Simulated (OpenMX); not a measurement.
MgSi:

```
Si Mg
1.0
     2.90839    0.00000    0.00000
     0.00000    2.90839    0.00000
     0.00000    0.00000    4.10343
Si Mg
1 1
Direct
  0.50647 0.48044 0.48810
  0.99561 0.00805 0.00308
```

The cell comes from a database or a generator and needn't be the stable form of this composition.

The cell isn't the ideal one: atoms moved at random, drawn with an rms of 0.05 Å.

Base run:

- Program: OpenMX 3.8.5
- Functional: PBE
- Potentials or basis: OpenMX 2013 PBE set, Si7.0-s2p2d1, Mg7.0-s3p2d1, grid cutoff 500 Ry
- k mesh: 13 × 13 × 11
- Occupations: fermi-dirac, width 0.05 eV
- Spin: no spin polarisation

Its results: band gap on the k mesh none (metal or under the smearing width); pressure 1.3 GPa; largest force 0.292 eV/Å.

Problem. After a change of settings the same cell gave: band gap on the k mesh none (metal or under the smearing width); pressure 5.1 GPa; largest force 0.290 eV/Å. Which change was it?
A. potentials or basis from OpenMX 2013 PBE set, Si7.0-s2p2d1, Mg7.0-s3p2d1, grid cutoff 500 Ry to OpenMX 2013 PBE set, Si7.0-s2p1d1, Mg7.0-s3p2, grid cutoff 500 Ry; k mesh from 13 × 13 × 11 to 9 × 9 × 7
B. k mesh from 13 × 13 × 11 to 5 × 5 × 3
C. k mesh from 13 × 13 × 11 to 9 × 9 × 7
D. potentials or basis from OpenMX 2013 PBE set, Si7.0-s2p2d1, Mg7.0-s3p2d1, grid cutoff 500 Ry to OpenMX 2013 PBE set, Si7.0-s3p3d2, Mg7.0-s3p2d2, grid cutoff 500 Ry; k mesh from 13 × 13 × 11 to 9 × 9 × 7

Solution. A.

Caveats: the basis of atomic orbitals isn't converged, which shifts pressures, moduli and gaps.

Time and hardware: 6 timed runs behind this (PBE single point; inputs of 2 atoms) needed 36 s to 1.8 min of wall time each (median 53 s), on one thread of Arm Neoverse V2. Launch command: `openmx MgSi.dat -nt 1 > MgSi.std`. The hosts were shared with other jobs.
